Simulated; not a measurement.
**ScBi: response to strain**

Aim: deform ScBi (z strained by +1.5 % at fixed volume) and compute stress, forces and field gradients with LAPW, PAW and all-electron datasets made for the crystal.

Method: DFT r²SCAN, scalar-relativistic.

## Step 1: The starting structure

It takes space group Fm-3m (No. 225, cubic). The conventional cell has a = 6.024 Å, b = 6.024 Å, c = 6.024 Å, α = 90.00°, β = 90.00°, γ = 90.00°. Sc (site symmetry m-3m) is surrounded by 6 Bi at 3.01 Å. Bi (site symmetry m-3m) has 6 Sc at 3.01 Å as nearest neighbours.

Coordinates:

```xyz
2
Lattice="0.0000 3.0121 3.0121 3.0121 0.0000 3.0121 3.0121 3.0121 0.0000" Properties=species:S:1:pos:R:3 pbc="T T T"
Sc    3.0121    3.0121    3.0121
Bi    0.0000    0.0000    0.0000
```

Atoms are numbered in the order of the input: Sc1, Bi2.

## Step 2: The deformed structure

Space group Fm-3m before, I4/mmm after.

## Step 3: Full-potential LAPW

Input file input.yaml:

```yaml
crystal:
  lattice:
    - [0.0, 2.989757598, 3.0572787776]
    - [2.989757598, 0.0, 3.0572787776]
    - [2.989757598, 2.989757598, 0.0]
  atoms:
    - { symbol: Sc, position: [0.5, 0.5, 0.5] }
    - { symbol: Bi, position: [0.0, 0.0, 0.0] }
kpoints:
  mp_grid: { grid: [10, 10, 10] }
scf:
  occupations: { method: fermi_dirac, width: 0.08 }
hamiltonian:
  xc: r2scan
  pseudopotentials: { kind: all_electron, lapw: { basis_error: 0.0005 } }
output:
  forces: true
  stress: true
  eigenvalues: true
```

The log of the run, cut to the lines that bear on the results:

```text
LAPW: plane waves up to 7.683 Å⁻¹, error target 5.0e-4 eV per atom; small_component_spin mean_spin; Sc in spheres of 1.442 Å, 11 of its electrons in bands, Dirac shells []; Bi in spheres of 1.548 Å, 37 of its electrons in bands, Dirac shells []
[...]
Pseudopotentials: kind: all_electron
Pseudopotential: Sc, LAPW, valence charge 11, Koelling and Harmon's equation, gaussian nucleus
Pseudopotential: Bi, LAPW, valence charge 37, Koelling and Harmon's equation, gaussian nucleus
Functional definition: r2SCAN
[...]
Crystal: 2 atoms, lattice volume = 54.656 Å³
Basis set: ecut = 224.92062915097856 eV, 411 PW (Γ), exchange–correlation at level 3
Bands: 29, of which v1, the nominal top of the filled ones, is band 24 counted from 1 (23 counted from 0)
Symmetry: 16 space group operations
Space group: I4/mmm (ITA 139), of the structure as read, at distance tolerance 3.8e-5 Å
k-points: 102 of 1000
[...]
SCF iter   1: F=—  HF=-606578.745419 eV  |F-HF|=—  |Δ(HF+E_count)|=         —  Δρ=2.17e-2  dr2=5.19e-1  dr2_τ=7.92e-1  ethr=1.08e-3  ⟨swp⟩=2.0  Hψ=18468  notcnv=0
[...]
the basis was enlarged: its passes take 2.0 MiB over the memory plan, 1 of 1 planned eigensolver slots
[...]
SCF iter  11: F=-606578.803775 eV  HF=-606578.803775 eV  |F-HF|=9.31e-10  |Δ(HF+E_count)|=   2.68e-9  Δρ=1.84e-6  dr2=2.62e-9  dr2_τ=5.45e-9  ethr=1.89e-10  ⟨swp⟩=2.2  Hψ=8724  notcnv=0
[...]
SCF converged after 11 iterations
Free energy (F): -606578.803775 eV
[...]
E sigma→0 (E₀):  -606578.800081 eV
Entropy (-TS):   -0.007389 eV (-3.694 meV/atom)
Fermi energy:    13.389220 eV
[...]
--- Forces (eV/Å), atoms counted from 1 ---
  atom   1  Sc     0.00000000     0.00000000     0.00000000
  atom   2  Bi     0.00000000     0.00000000    -0.00000000
[...]
--- Stress (GPa, compression-positive) ---
        0.450988       0.000000       0.000000
        0.000000       0.450988       0.000000
        0.000000       0.000000      -1.987082
  P = ⅓ Tr σ = -0.3617 GPa (-3.617 kbar)
--- Band table (eV; the first three rows and the last of 102) ---
[...]
```

Run time: 39 s. Hardware: 1 thread, shared host.

In short: pressure -0.36 GPa; no gap.

## Step 4: PAW on the default files

Edit input.yaml of step 3 so:

```diff
@@ -14,3 +14,3 @@
   xc: r2scan
-  pseudopotentials: { kind: all_electron, lapw: { basis_error: 0.0005 } }
+  pseudopotentials: { kind: paw }
 output:
@@ -19 +19,2 @@
   eigenvalues: true
+  efg: { contact_densities: true }
```

The log of the run, cut to the lines that bear on the results:

```text
Bi: output.efg is read without spin–orbit coupling, which moves field gradients at and beside such atoms by some per cent and up to a factor of two; PAW files take it under magnetization.noncollinear and magnetization.spin_orbit
[...]
Pseudopotentials: kind: paw
Pseudopotential: Sc, paw, valence charge 11, recommended cutoff 500 eV (meta_gga)
Pseudopotential: Bi, paw, valence charge 15, recommended cutoff 500 eV (meta_gga)
[... 1 set-up line as earlier in the session ...]
[...]
Crystal: 2 atoms, lattice volume = 54.656 Å³
Basis set: ecut = 500 eV, 1387 PW (Γ), exchange–correlation on 128×128×128 points (64 copies of the dense FFT grid, shifted against one another)
Bands: 17, of which v1, the nominal top of the filled ones, is band 13 counted from 1 (12 counted from 0)
[... 2 set-up lines as earlier in the session ...]
[...]
  atom   1  Sc     0.00000000     0.00000000     0.00000000
  atom   2  Bi    -0.00000000     0.00000000    -0.00000000
[...]
--- Stress (GPa, compression-positive) ---
        0.455691       0.000000       0.000000
        0.000000       0.455691       0.000000
        0.000000       0.000000      -1.982805
  P = ⅓ Tr σ = -0.3571 GPa (-3.571 kbar)
--- PAW observables at the nuclei: V_zz in 10²¹ V/m², potentials from the cell's mean, atoms counted from 1 ---
  atom   1  Sc V_zz =    +0.874618   η = 0.0000   by run symmetry: allowed
            electrostatic potential = -2370.037475 V   contact ρ = 48498.418583 e/Å³
  atom   2  Bi V_zz =    +6.216265   η = 0.0000   by run symmetry: allowed
            electrostatic potential = -17831.617991 V   contact ρ = 17898321.989011 e/Å³
--- Band table (eV; the first three rows and the last of 102) ---
  k-point 0: bands = ["-41.6765", "-19.3141", "-19.2942", "-19.2942", "-12.0768", "-12.0703", "-12.0145", "-12.0112", "-12.0112", "-1.3822", "11.5952", "11.6850", "11.6850", "11.8392", "11.9085", "11.9085", "11.9117"]
[...]
```

It took 15 s on 1 thread, shared host.

Read from it: pressure -0.36 GPa; no gap; Vzz Sc1 0.87 (η = 0.00), Bi2 6.22 (η = 0.00) (10²¹ V/m²).

## Step 5: All-electron PAW on datasets made for the crystal

Edit input.yaml of step 4 so:

```diff
@@ -14,3 +14,3 @@
   xc: r2scan
-  pseudopotentials: { kind: paw }
+  pseudopotentials: { kind: all_electron, datasets: crystal }
 output:
```

The log of the run, cut to the lines that bear on the results:

```text
[...]
Bi: output.efg is read without spin–orbit coupling, which moves field gradients at and beside such atoms by some per cent and up to a factor of two; PAW files take it under magnetization.noncollinear and magnetization.spin_orbit
[...]
[... 1 set-up line as earlier in the session ...]
Pseudopotential: Sc, paw, valence charge 11, recommended cutoff 260 eV (normal), Koelling and Harmon's equation, gaussian nucleus
Pseudopotential: Bi, paw, valence charge 15, recommended cutoff 260 eV (normal), Koelling and Harmon's equation, gaussian nucleus
[... 1 set-up line as earlier in the session ...]
[...]
Crystal: 2 atoms, lattice volume = 54.656 Å³
Basis set: ecut = 260 eV, 533 PW (Γ), exchange–correlation on 90×90×90 points (27 copies of the dense FFT grid, shifted against one another)
Bands: 17, of which v1, the nominal top of the filled ones, is band 13 counted from 1 (12 counted from 0)
[...]
--- Forces (eV/Å), atoms counted from 1 ---
  atom   1  Sc     0.00000000     0.00000000     0.00000000
  atom   2  Bi    -0.00000000     0.00000000    -0.00000000
[...]
--- Stress (GPa, compression-positive) ---
        0.456318       0.000000       0.000000
        0.000000       0.456318       0.000000
        0.000000       0.000000      -1.982895
  P = ⅓ Tr σ = -0.3568 GPa (-3.568 kbar)
--- PAW observables at the nuclei: V_zz in 10²¹ V/m², potentials from the cell's mean, atoms counted from 1 ---
  atom   1  Sc V_zz =    +0.904776   η = 0.0000   by run symmetry: allowed
            electrostatic potential = -2370.796725 V   contact ρ = 48524.138717 e/Å³
  atom   2  Bi V_zz =    +6.355867   η = 0.0000   by run symmetry: allowed
            electrostatic potential = -17831.079336 V   contact ρ = 17854691.273719 e/Å³
--- Band table (eV; the first three rows and the last of 102) ---
  k-point 0: bands = ["-39.2001", "-16.8367", "-16.8170", "-16.8170", "-9.5545", "-9.5476", "-9.4925", "-9.4888", "-9.4888", "1.0997", "14.0817", "14.1714", "14.1714", "14.3263", "14.3925"]
[...]
```

It took 28 s on 1 thread, shared host.

In short: pressure -0.36 GPa; no gap; Vzz Sc1 0.90 (η = 0.00), Bi2 6.36 (η = 0.00) (10²¹ V/m²).

## Step 6: Stress and forces compared

Stress (GPa, compression positive):

```
          method    xx    yy     zz    yz    xz    xy
            LAPW  0.45  0.45  -1.99  0.00  0.00  0.00
             PAW  0.46  0.46  -1.98  0.00  0.00  0.00
crystal datasets  0.46  0.46  -1.98  0.00  0.00  0.00
```

```
          method  pressure (GPa)  Vzz Sc1 (10²¹ V/m²)  Vzz Bi2 (10²¹ V/m²)  SCF cycles  time
            LAPW           -0.36                    –                    –          11  39 s
             PAW           -0.36                 0.87                 6.22           7  15 s
crystal datasets           -0.36                 0.90                 6.36          13  28 s
```

## Step 7: Summary of results

| quantity | value |
| --- | --- |
| pressure | LAPW -0.36, PAW -0.36, crystal datasets -0.36 GPa |
| largest shear or deviatoric stress (LAPW) | 1.63 GPa |

What this shows: The largest part of the stress beyond the pressure is 1.63 GPa in size, in the zz component; the atoms are carried along and not relaxed. PAW: stress within 0.01 GPa of LAPW. Crystal datasets: stress within 0.01 GPa of LAPW. Spin-orbit coupling is left out; with elements this heavy it shifts bands and gaps by tenths of an eV or more.
